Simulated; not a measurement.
**NbSiO4: one candidate of a structure search**

The task: take a trial cell of NbSiO4 to zero force and stress.

Computed with an electronic-structure code (DFT PBE, scalar-relativistic, plane waves, PAW, unless a step's input says otherwise).

1 further run of the same task is left out (set aside as unsound or not needed).

## 1. The structure to begin with

It takes space group P6/mmm (No. 191, hexagonal). Conventional cell: a = 3.197 Å, b = 3.197 Å, c = 7.015 Å, α = 90.00°, β = 90.00°, γ = 120.00°. Nb (site symmetry 6/mmm) is surrounded by 12 O at 2.51 Å. Around Si (site symmetry 6/mmm) lie 12 O at 2.58 Å. O (site symmetry 3m) is surrounded by 3 O at 1.85 Å and 3 Nb at 2.51 Å.

Coordinates:

```cif
data_structure
_symmetry_space_group_name_H-M 'P6/mmm'
_symmetry_Int_Tables_number 191
_cell_length_a 3.1972
_cell_length_b 3.1972
_cell_length_c 7.0146
_cell_angle_alpha 90.000
_cell_angle_beta 90.000
_cell_angle_gamma 120.000
_cell_volume 62.10
loop_
_atom_site_label
_atom_site_type_symbol
_atom_site_symmetry_multiplicity
_atom_site_Wyckoff_symbol
_atom_site_fract_x
_atom_site_fract_y
_atom_site_fract_z
_atom_site_occupancy
Nb1 Nb 1 a 0.00000 0.00000 0.00000 1
Si1 Si 1 b 0.00000 0.00000 0.50000 1
O1 O 4 h 0.33333 0.66667 0.75739 1
```

The cell is invented: species swapped into a database cell of ZrNbB4 (P6/mmm, No. 191), with Si on the Zr sites and O on the B sites. The dimensions are guesses.

## 2. Probe: one point on a coarse mesh

Contents of input.yaml:

```yaml
crystal:
  lattice:
    - [3.19717195, 0.0, 0.0]
    - [-1.59858598, 2.76883213, 0.0]
    - [0.0, 0.0, 7.01457798]
  atoms:
    - { symbol: Nb, position: [0.0, 0.0, 0.0] }
    - { symbol: Si, position: [0.0, 0.0, 0.5] }
    - { symbol: O, position: [0.33333333, 0.66666667, 0.75738633] }
    - { symbol: O, position: [0.33333333, 0.66666667, 0.24261367] }
    - { symbol: O, position: [0.66666667, 0.33333333, 0.75738633] }
    - { symbol: O, position: [0.66666667, 0.33333333, 0.24261367] }
basis:
  ecutwfc: 420
kpoints:
  mp_grid: { grid: [6, 6, 4] }
hamiltonian:
  xc: pbe
scf:
  occupations: { method: gaussian, width: 0.1 }
  lower_state_search: "off"
output:
  forces: true
  stress: true
  eigenvalues: true
```

Started as:

```console
$ dft run input.yaml --threads 1 --pin off --max-ram 2560MiB --backend cpu --events-out ev --progress --plain --runs-dir out
```

Log, cut to the lines that bear on the results:

```text
[...]
SCF converged after 7 iterations
Free energy (F): -7442.968011 eV
[...]
E sigma→0 (E₀):  -7442.945912 eV
Entropy (-TS):   -0.044198 eV (-7.366 meV/atom)
Fermi energy:    12.278348 eV
[...]
--- Forces (eV/Å), atoms counted from 1 ---
  atom   1  Nb    -0.00000000     0.00000000     0.00000000
  atom   2  Si     0.00000000     0.00000000     0.00000000
  atom   3  O      0.00000000    -0.00000000     1.21932897
  atom   4  O      0.00000000    -0.00000000    -1.21932897
  atom   5  O     -0.00000000     0.00000000     1.21932897
  atom   6  O     -0.00000000     0.00000000    -1.21932897
[...]
--- Stress (GPa, compression-positive) ---
       37.333005       0.000000       0.000000
        0.000000      37.333005       0.000000
        0.000000       0.000000     -24.622325
  P = ⅓ Tr σ = 16.6812 GPa (166.812 kbar)
--- Band table (eV; the first three rows and the last of 21) ---
  k-point 0: bands = ["-44.2948", "-20.3575", "-20.0502", "-20.0502", "-10.3236", "-9.9090", "-2.7488", "-2.6821", "1.6284", "5.3609", "5.5410", "5.5410", "5.8939", "5.8939", "7.0219", "9.9918", "9.9918", "10.3236", "10.8036", "10.8269", "11.0020", "11.0020", "11.8986", "11.8986", [...]
[...]
```

It took 4.7 s on 1 thread of Intel Xeon at 2.50GHz (Skylake/Cascade Lake), shared host; peak memory 0.36 GiB.

The probe gives pressure 16.7 GPa, largest force 1.22 eV/Å, gap on this mesh none (metal). A guess like this is first relaxed loosely on the coarse mesh.

## 3. Coarse relaxation

Edit input.yaml of step 2 so:

```diff
@@ -25 +25,9 @@
   eigenvalues: true
+  populations: true
+magnetization:
+  spin_polarized: true
+relax:
+  adjacent_minimum: "off"
+  f_tol: 0.04
+  max_steps: 70
+  cell: { stress_tol: 0.4 }
```

Started as:

```console
$ dft run input.yaml --threads 1 --pin off --max-ram 2560MiB --backend cpu --events-out ev --progress --plain --runs-dir out
```

Log:

```text
Warning: RAYON_NUM_THREADS=1 ignored (pool sized by the plan → 1); use --threads N
band count auto-derived: 28 (N_el = 41.0; filled up to band 21; 27 by the electrons, moments and atoms)
Engine: dft, x86_64-unknown-linux-gnu
Pseudopotentials: kind: paw
Pseudopotential: Nb, paw, valence charge 13, recommended cutoff 420 eV (normal), Nb.paw
Pseudopotential: Si, paw, valence charge 4, recommended cutoff 420 eV (normal), Si.paw
Pseudopotential: O, paw, valence charge 6, recommended cutoff 420 eV (normal), O.paw
Functional definition: PBE
  parameter kappa = 0.804
  parameter beta = 0.06672455060314922
  exchange = pbe_x(kappa = kappa, mu = beta*pi^2/3)
  correlation = pbe_c(beta = beta)
Crystal: 6 atoms, lattice volume = 62.096 Å³
Basis set: ecut = 420 eV, 1199 PW (Γ), exchange–correlation on 48×48×96 points (8 copies of the dense FFT grid, shifted against one another)
Bands: 28, of which v1, the nominal top of the filled ones, is band 21 counted from 1 (20 counted from 0)
Symmetry: 24 space group operations
Space group: P6/mmm (ITA 191), of the structure as read, at distance tolerance 4.0e-5 Å
k-points: 21 of 144
Non-local potential: Nb, projectors of the file, l = 0: 3, l = 1: 2, l = 2: 2, l = 3: 1
Non-local potential: Si, projectors of the file, l = 0: 2, l = 1: 2, l = 2: 2
Non-local potential: O, projectors of the file, l = 0: 2, l = 1: 2, l = 2: 1
PAW form: soft (Blöchl's): semilocal exchange-correlation on the pseudo side does not see the compensation charge
PAW one-centre angular grid: Nb, 590 points (default); XC on 64 Gauss nodes
PAW one-centre angular grid: Si, 110 points (default); XC on 64 Gauss nodes
PAW one-centre angular grid: O, 110 points (default); XC on 64 Gauss nodes
Initial density: superposition of atomic densities (chi_scale 0.1, normalization cell, long waves kept (reshape's long-wave potential 0.63 eV rms))
Initial wavefunctions: pseudopotential atomic-orbital guess
Functional: x = pbe(κ = 0.804, μ = 0.2195149727645171), c = pbe(β = 0.06672455060314922)
SCF iter   1: F=—  HF=-7449.067840 eV  |F-HF|=—  |Δ(HF+E_count)|=         —  Δρ=1.09e-1 (↑1.09e-1 ↓1.09e-1)  dr2=9.69e1  dr2_m=0.00e0  M=0.000 μB ∫|m|=0.000 μB  β_m=0.30  ethr=3.10e-3  ⟨swp⟩=5.5  Hψ=2665  notcnv=0
preconditioner: auto → Kerker (q_TF=auto, 2.546 Å⁻¹)  [metal: Δε(μ)=0.028 eV  Ē_g=9.484 eV  σ=0.100 eV  W_gap=0.15  n_scr=22 (ndim 8)  ℏωp=27.1 eV  f_vac=0.000  D(μ)=5.88/eV (n_scr^D=68)]
spin=Collinear: Kerker preconditioning applied to the charge; magnetization (m = ρ↑ − ρ↓) channel mixes plain (no charge-response kernel on spin).
SCF iter   2: F=—  HF=-7444.305550 eV  |F-HF|=—  |Δ(HF+E_count)|=    4.76e0  Δρ=4.32e-2 (↑4.32e-2 ↓4.32e-2)  dr2=7.38e0  dr2_m=0.00e0  M=0.000 μB ∫|m|=0.000 μB  β_m=0.28  ethr=3.10e-3  ⟨swp⟩=3.1  Hψ=1373  notcnv=0  defer=23
SCF iter   3: F=—  HF=-7443.640564 eV  |F-HF|=—  |Δ(HF+E_count)|=   6.65e-1  Δρ=1.98e-2 (↑1.98e-2 ↓1.98e-2)  dr2=4.67e0  dr2_m=0.00e0  M=0.000 μB ∫|m|=0.000 μB  β_m=0.48  ethr=3.10e-3  ⟨swp⟩=2.5  Hψ=1049  notcnv=0  defer=21
SCF iter   4: F=—  HF=-7443.148217 eV  |F-HF|=—  |Δ(HF+E_count)|=   4.92e-1  Δρ=9.46e-3 (↑9.46e-3 ↓9.46e-3)  dr2=1.73e0  dr2_m=0.00e0  M=0.000 μB ∫|m|=0.000 μB  β_m=0.50  ethr=3.10e-3  ⟨swp⟩=2.2  Hψ=944  notcnv=0  defer=21
SCF iter   5: F=—  HF=-7438.720443 eV  |F-HF|=—  |Δ(HF+E_count)|=    4.43e0  Δρ=9.10e-2 (↑8.45e-2 ↓9.10e-2)  dr2=3.13e0  dr2_m=4.11e0  M=5.745 μB ∫|m|=5.745 μB  ethr=3.10e-3  ⟨swp⟩=2.0  Hψ=770  notcnv=0  defer=24
Mixer restart at iter 5: flushing history
SCF iter   6: F=—  HF=-7442.297308 eV  |F-HF|=—  |Δ(HF+E_count)|=         —  Δρ=4.10e-2 (↑3.87e-2 ↓4.10e-2)  dr2=2.44e-1  dr2_m=8.78e-1  M=2.845 μB ∫|m|=2.856 μB  β_m=0.50  ethr=3.10e-3  ⟨swp⟩=4.4  Hψ=2990  notcnv=0  defer=19
SCF iter   7: F=—  HF=-7442.662758 eV  |F-HF|=—  |Δ(HF+E_count)|=   3.65e-1  Δρ=3.04e-2 (↑2.53e-2 ↓3.04e-2)  dr2=7.79e-2  dr2_m=4.26e-1  M=2.399 μB ∫|m|=2.418 μB  β_m=0.75  ethr=5.96e-4  ⟨swp⟩=2.0  Hψ=1695  notcnv=0  defer=59
SCF iter   8: F=—  HF=-7442.970918 eV  |F-HF|=—  |Δ(HF+E_count)|=   3.08e-1  Δρ=2.34e-2 (↑2.34e-2 ↓1.14e-2)  dr2=7.49e-1  dr2_m=8.14e-2  M=1.929 μB ∫|m|=1.948 μB  β_m=0.75  ethr=1.90e-4  ⟨swp⟩=2.0  Hψ=2026  notcnv=0  defer=59
SCF iter   9: F=—  HF=-7442.959970 eV  |F-HF|=—  |Δ(HF+E_count)|=   1.09e-2  Δρ=3.70e-3 (↑3.12e-3 ↓3.70e-3)  dr2=7.43e-3  dr2_m=5.04e-3  M=1.485 μB ∫|m|=1.501 μB  β_m=0.84  ethr=1.90e-4  ⟨swp⟩=2.2  Hψ=2142  notcnv=0  defer=60
SCF iter  10: F=—  HF=-7442.968917 eV  |F-HF|=—  |Δ(HF+E_count)|=   8.95e-3  Δρ=2.29e-3 (↑1.60e-3 ↓2.29e-3)  dr2=2.38e-3  dr2_m=1.94e-3  M=1.318 μB ∫|m|=1.329 μB  β_m=0.92  ethr=1.81e-5  ⟨swp⟩=2.0  Hψ=2111  notcnv=0  defer=49
SCF iter  11: F=—  HF=-7442.973653 eV  |F-HF|=—  |Δ(HF+E_count)|=   4.74e-3  Δρ=1.48e-3 (↑1.48e-3 ↓1.44e-3)  dr2=2.80e-3  dr2_m=7.71e-4  M=1.157 μB ∫|m|=1.165 μB  β_m=0.96  ethr=5.80e-6  ⟨swp⟩=2.0  Hψ=1944  notcnv=0  defer=49
SCF iter  12: F=—  HF=-7442.975409 eV  |F-HF|=—  |Δ(HF+E_count)|=   1.76e-3  Δρ=6.95e-4 (↑6.95e-4 ↓3.38e-4)  dr2=2.75e-4  dr2_m=1.07e-4  M=1.004 μB ∫|m|=1.009 μB  β_m=0.98  ethr=5.80e-6  ⟨swp⟩=2.0  Hψ=1951  notcnv=0  defer=49
SCF iter  13: F=—  HF=-7442.975551 eV  |F-HF|=—  |Δ(HF+E_count)|=   1.42e-4  Δρ=2.05e-4 (↑1.85e-4 ↓2.05e-4)  dr2=1.30e-5  dr2_m=1.98e-5  M=0.989 μB ∫|m|=0.994 μB  β_m=0.99  ethr=6.71e-7  ⟨swp⟩=2.2  Hψ=1809  notcnv=0  defer=49
SCF iter  14: F=—  HF=-7442.975581 eV  |F-HF|=—  |Δ(HF+E_count)|=   3.03e-5  Δρ=7.14e-5 (↑7.14e-5 ↓6.55e-5)  dr2=5.89e-7  dr2_m=2.56e-6  M=0.975 μB ∫|m|=0.980 μB  β_m=1.00  ethr=3.16e-8  ⟨swp⟩=2.0  Hψ=2048  notcnv=0  defer=49
SCF iter  15: F=—  HF=-7442.975588 eV  |F-HF|=—  |Δ(HF+E_count)|=   7.31e-6  Δρ=1.77e-5 (↑1.64e-5 ↓1.77e-5)  dr2=1.50e-7  dr2_m=1.21e-7  M=0.968 μB ∫|m|=0.973 μB  β_m=1.00  ethr=1.44e-9  ⟨swp⟩=2.1  Hψ=2042  notcnv=0  defer=49
iter 16 did not close the SCF: its close was put off for a magnetic moment that had not settled (scf_convergence_deferred on its scf_iter line)
SCF iter  16: F=-7442.975589 eV  HF=-7442.975589 eV  |F-HF|=8.63e-9  |Δ(HF+E_count)|=   5.02e-7  Δρ=3.34e-6 (↑3.34e-6 ↓2.83e-6)  dr2=8.36e-9  dr2_m=3.68e-9  M=0.965 μB ∫|m|=0.971 μB  β_m=1.00  ethr=2.44e-10  ⟨swp⟩=7.6  Hψ=5166  notcnv=0
iter 17 did not close the SCF: its close was put off for a magnetic moment that had not settled (scf_convergence_deferred on its scf_iter line)
SCF iter  17: F=-7442.975589 eV  HF=-7442.975589 eV  |F-HF|=8.45e-10  |Δ(HF+E_count)|=   2.05e-8  Δρ=9.42e-7 (↑9.42e-7 ↓8.79e-7)  dr2=5.74e-10  dr2_m=3.69e-10  M=0.965 μB ∫|m|=0.970 μB  β_m=1.00  ethr=2.04e-11  ⟨swp⟩=2.0  Hψ=3585  notcnv=0
SCF iter  18: F=-7442.975589 eV  HF=-7442.975589 eV  |F-HF|=2.36e-11  |Δ(HF+E_count)|=   1.98e-9  Δρ=1.89e-7 (↑1.89e-7 ↓1.55e-7)  dr2=1.59e-11  dr2_m=1.35e-11  M=0.965 μB ∫|m|=0.970 μB  ethr=1.40e-12  ⟨swp⟩=1.0  Hψ=3317  notcnv=0
SCF 1 converged in 18 iterations: F = -7442.975589 eV  dr2 = 1.59e-11
relax step   1: F+E_penalty+E_count = -7442.97558894 eV  Δ(F+E_penalty+E_count) = +0.000e0 eV  max|allowed force component| = 1.327e0 eV/Å  Δτ_max = 0.0000 Å  P = +16.524 GPa  Ω = 62.096 Å³  (18 SCF iters, dr2 threshold 1.00e-7 eV, accepted)
[... from here on, the SCF cycles and remarks between the steps are left out ...]
relax step   2: F+E_penalty+E_count = -7445.30730656 eV  Δ(F+E_penalty+E_count) = -2.332e0 eV  max|allowed force component| = 1.856e0 eV/Å  Δτ_max = 0.0785 Å  P = +3.065 GPa  Ω = 64.255 Å³  energy of the carried Pulay correction = -9.625e-3 eV  (13 SCF iters, dr2 threshold 6.00e-7 eV, accepted)
relax step   3: F+E_penalty+E_count = -7447.08925950 eV  Δ(F+E_penalty+E_count) = -1.782e0 eV  max|allowed force component| = 1.622e0 eV/Å  Δτ_max = 0.0666 Å  P = -0.447 GPa  Ω = 63.866 Å³  energy of the carried Pulay correction = -7.917e-3 eV  (11 SCF iters, dr2 threshold 6.00e-7 eV, accepted)
relax step   4: F+E_penalty+E_count = -7448.25775681 eV  Δ(F+E_penalty+E_count) = -1.168e0 eV  max|allowed force component| = 8.495e-1 eV/Å  Δτ_max = 0.0575 Å  P = +0.381 GPa  Ω = 62.352 Å³  energy of the carried Pulay correction = -1.159e-3 eV  (12 SCF iters, dr2 threshold 6.00e-7 eV, accepted)
relax step   5: F+E_penalty+E_count = -7448.83439500 eV  Δ(F+E_penalty+E_count) = -5.766e-1 eV  max|allowed force component| = 2.703e-2 eV/Å  Δτ_max = 0.0247 Å  P = +1.444 GPa  Ω = 60.626 Å³  energy of the carried Pulay correction = +6.749e-3 eV  (9 SCF iters, dr2 threshold 6.00e-7 eV, accepted)
relax step   6: F+E_penalty+E_count = -7449.14694188 eV  Δ(F+E_penalty+E_count) = -3.125e-1 eV  max|allowed force component| = 1.693e-1 eV/Å  Δτ_max = 0.0478 Å  P = +0.309 GPa  Ω = 58.599 Å³  energy of the carried Pulay correction = +1.632e-2 eV  (10 SCF iters, dr2 threshold 6.00e-7 eV, accepted)
relax step   7: F+E_penalty+E_count = -7449.22612267 eV  Δ(F+E_penalty+E_count) = -7.918e-2 eV  max|allowed force component| = 1.725e-1 eV/Å  Δτ_max = 0.0641 Å  P = +3.034 GPa  Ω = 55.956 Å³  energy of the carried Pulay correction = +2.930e-2 eV  (9 SCF iters, dr2 threshold 6.00e-7 eV, accepted)
relax step   8: F+E_penalty+E_count = -7449.24663618 eV  Δ(F+E_penalty+E_count) = -2.051e-2 eV  max|allowed force component| = 5.959e-2 eV/Å  Δτ_max = 0.0149 Å  P = -1.654 GPa  Ω = 57.733 Å³  energy of the carried Pulay correction = +2.051e-2 eV  (7 SCF iters, dr2 threshold 6.00e-7 eV, accepted)
relax step   9: F+E_penalty+E_count = -7449.25706927 eV  Δ(F+E_penalty+E_count) = -1.043e-2 eV  max|allowed force component| = 1.177e-2 eV/Å  Δτ_max = 0.0236 Å  P = +2.037 GPa  Ω = 56.498 Å³  energy of the carried Pulay correction = +2.659e-2 eV  (7 SCF iters, dr2 threshold 6.00e-7 eV, accepted)
relax step  10: F+E_penalty+E_count = -7449.25892800 eV  Δ(F+E_penalty+E_count) = -1.859e-3 eV  max|allowed force component| = 6.149e-3 eV/Å  Δτ_max = 0.0035 Å  P = -0.054 GPa  Ω = 56.967 Å³  energy of the carried Pulay correction = +2.427e-2 eV  (6 SCF iters, dr2 threshold 6.00e-7 eV, accepted)
relax step  11: F+E_penalty+E_count = -7449.41744679 eV  Δ(F+E_penalty+E_count) = -1.585e-1 eV  max|allowed force component| = 2.220e-2 eV/Å  Δτ_max = 0.0000 Å  P = +3.127 GPa  Ω = 56.967 Å³  stress off target by 5.05e0 GPa  SCF on the basis re-selected at this cell (its energy is not comparable with the rows above)  (6 SCF iters)
relax step  12: F+E_penalty+E_count = -7449.43040320 eV  Δ(F+E_penalty+E_count) = -1.296e-2 eV  max|allowed force component| = 2.044e-2 eV/Å  Δτ_max = 0.0046 Å  P = +0.556 GPa  Ω = 57.592 Å³  energy of the carried Pulay correction = -2.833e-3 eV  (6 SCF iters, dr2 threshold 6.00e-7 eV, accepted)
relax step  13: F+E_penalty+E_count = -7449.43045279 eV  Δ(F+E_penalty+E_count) = -4.959e-5 eV  max|allowed force component| = 3.257e-3 eV/Å  Δτ_max = 0.0038 Å  P = +0.021 GPa  Ω = 57.755 Å³  energy of the carried Pulay correction = -3.568e-3 eV  (5 SCF iters, dr2 threshold 6.00e-7 eV, accepted)
relax step  14: F+E_penalty+E_count = -7449.43466303 eV  Δ(F+E_penalty+E_count) = -4.210e-3 eV  max|allowed force component| = 3.487e-3 eV/Å  Δτ_max = 0.0000 Å  P = +0.154 GPa  Ω = 57.755 Å³  stress off target by 2.18e-1 GPa  SCF on the basis re-selected at this cell (its energy is not comparable with the rows above)  (5 SCF iters)
basis re-selected at this cell: Δ(F+E_penalty+E_count) = -4.210e-3 eV, ΔP = +0.132 GPa vs the last step (what re-selecting the basis moved, of the pressure what is left beyond the Pulay correction that the steps carried, after the strain that the cell walked since its last selection, with what the two solves' SCF thresholds leave and, on support functions, any second-order correction that the steps lacked; it is no measure of the basis error at this ecutwfc). This SCF's stress stands 2.18e-1 GPa from its target on what of the cell is left free (relax.cell.stress_tol is 4.00e-1 GPa) and its largest allowed force component is 3.49e-3 eV/Å (relax.f_tol is 4.00e-2 eV/Å): within both
SCF converged after 5 iterations
Magnetization: 0.0000 μB (20.5000 up, 20.5000 down)
Absolute magnetization: 0.0000 μB (∫|ρ↑−ρ↓|, with the PAW one-centre terms)
Spin contamination: 0.0000 ħ² per cell (⟨S²⟩ above its minimum at these occupations)
Per-site moments (μB) at R_I (Å): [(-2.8607778887818225e-8, 0.9843710172919429), (-7.208939241559932e-9, 1.0368654228097673), (7.332121612714609e-8, 0.8638204217641356), (7.332121607616933e-8, 0.8638204217641356), (7.332121617241704e-8, 0.8638204217641356), (7.332121619731003e-8, 0.8638204217641356)]
Free energy (F): -7449.434663 eV
Harris-Foulkes:  -7449.434663 eV  (|F-HF|=5.26e-10)
Internal energy: -7449.420244 eV  (E = F + TS)
E sigma→0 (E₀):  -7449.427453 eV
Entropy (-TS):   -0.014419 eV (-2.403 meV/atom)
Fermi energy:    12.028781 eV
--- Per-component energies (eV) ---
  E_band       = -41.740112
  E_kinetic    = 1121.509725
  E_local      = -2060.564924  (includes V_loc(G=0)·N_el)
  E_nonlocal   = 335.280742
  E_hartree    = 719.944116
  E_xc         = -523.488363
  E_vxc        = -633.308731  (∫ρ·V_xc dr)
  E_paw        = -4211.432594  (= ΣΔE_a)
  E_vpaw       = -244.555685  (= ΣTr[D̂ρ^β])
  E_aug_tail   = 0.009262  (compensation charges beyond the density's cutoff)
  E_ewald      = -2830.678206
  E_smearing   = -0.014419  (= −TS)
  E_closure    = 0.000000  (closes the sum)
  Σ components = -7449.434663   (vs F -7449.434663, Δ=0.00e0)
--- Forces (eV/Å), atoms counted from 1 ---
  atom   1  Nb     0.00000000     0.00000000     0.00000000
  atom   2  Si    -0.00000000    -0.00000000     0.00000000
  atom   3  O     -0.00000000    -0.00000000     0.00348683
  atom   4  O     -0.00000000    -0.00000000    -0.00348683
  atom   5  O      0.00000000     0.00000000     0.00348683
  atom   6  O      0.00000000     0.00000000    -0.00348683
  max |Σ_I F_I| component: 1.48e-16 eV/Å
--- Stress (GPa, compression-positive) ---
        0.217716      -0.000000      -0.000000
        0.000000       0.217716       0.000000
       -0.000000       0.000000       0.025308
  P = ⅓ Tr σ = 0.1536 GPa (1.536 kbar)
--- Band table (eV; the first three rows and the last of 42) ---
  k-point 0 ↑: bands = ["-43.8263", "-19.9235", "-19.7188", "-19.7188", "-8.4423", "-6.7732", "-3.8824", "-2.9123", "2.8762", "5.6734", "5.6734", "7.6869", "7.6869", "9.0734", "9.0734", "9.2856", "9.4260", "9.9652", "10.0694", "10.0694", "12.5273", "13.2648", "14.7377", "14.7674", "14.7674", "16.2393", "16.2393", "17.3086"]
[... 3 lines left out ...]
--- Relaxed structure (12 steps of the walk, 12 accepted, 2 SCFs on fresh bases) ---
  F+E_penalty+E_count = -7449.43466303 eV   max|allowed force component| = 3.487e-3 eV/Å   (the final SCF, on the basis selected at the relaxed cell)
  cell:  # Å, volume = 57.7549 Å³
    - [3.6271051129965084, 3.274941356880387e-9, 0.0]
    - [-1.8135525593344366, 3.1411651684139326, 0.0]
    - [0.0, 0.0, 5.0691842321488005]
  atoms:
    - { symbol: Nb, position: [6.73491314126704e-35, 1.2800509067977122e-34, 6.59473639392271e-19] }
    - { symbol: Si, position: [1.2178748686777563e-35, -2.4151904042066153e-36, 0.49999999999999994] }
    - { symbol: O, position: [0.33333333333333337, 0.6666666666666667, 0.7742664409404223] }
    - { symbol: O, position: [0.33333333333333337, 0.6666666666666667, 0.22573355905957776] }
    - { symbol: O, position: [0.6666666666666666, 0.3333333333333333, 0.7742664409404223] }
    - { symbol: O, position: [0.6666666666666666, 0.3333333333333333, 0.22573355905957776] }
--- Löwdin populations: 6 sites ---
  site symbol       q [e]    m [muB]
     0     Nb     11.8613    -0.0000
     1     Si      3.0207    -0.0000
     2      O      6.4663     0.0000
     3      O      6.4663     0.0000
     4      O      6.4663     0.0000
     5      O      6.4663     0.0000
  spilling = 0.006166 (of n_electrons = 41.000000)
```

It took 2.2 min on 1 thread of Intel Xeon at 2.50GHz (Skylake/Cascade Lake), shared host; peak memory 0.41 GiB.

Step by step:

```
step  E - E(step 1) (eV/cell)  largest force component (eV/Å)  pressure (GPa)  volume (Å³)
   1                   0.0000                          1.3275           16.52        62.10
   2                  -2.3317                          1.8556            3.06        64.26
   3                  -4.1137                          1.6223           -0.45        63.87
   4                  -5.2822                          0.8495            0.38        62.35
   5                  -5.8588                          0.0270            1.44        60.63
   6                  -6.1714                          0.1693            0.31        58.60
   7                  -6.2505                          0.1725            3.03        55.96
   8                  -6.2710                          0.0596           -1.65        57.73
   9                  -6.2815                          0.0118            2.04        56.50
  10                  -6.2833                          0.0061           -0.05        56.97
  11                  -6.4419                          0.0222            3.13        56.97
  12                  -6.4548                          0.0204            0.56        57.59
  13                  -6.4549                          0.0033            0.02        57.75
  14                  -6.4591                          0.0035            0.15        57.75
```

Step 1 is the start. Steps 11, 14 each repeat the geometry before them on a plane-wave basis chosen anew, so the energy can jump there without any move.

|  | before | after | change |
| --- | --- | --- | --- |
| a (Å) | 3.197 | 3.627 | +13.4 % |
| b (Å) | 3.197 | 3.627 | +13.4 % |
| c (Å) | 7.015 | 5.069 | -27.7 % |
| volume (Å³/atom) | 10.35 | 9.63 | -7.0 % |
| shortest distance (Å) | 1.846 | 2.094 | +13.4 % |
| space group (0.01 Å) | P6/mmm | P6/mmm | same |

Forces and stress were held to the start's 24 operations: a distortion of lower symmetry was not tested.

By site:

| atom | Löwdin electrons |
| --- | --- |
| Nb1 | 11.86 |
| Si2 | 3.02 |
| O3 | 6.47 |
| O4 | 6.47 |
| O5 | 6.47 |
| O6 | 6.47 |

The Löwdin counts miss 0.25 of the 41 electrons, which the atomic orbitals do not span, so they are no charges.

(Continued in part 2 of 2.)
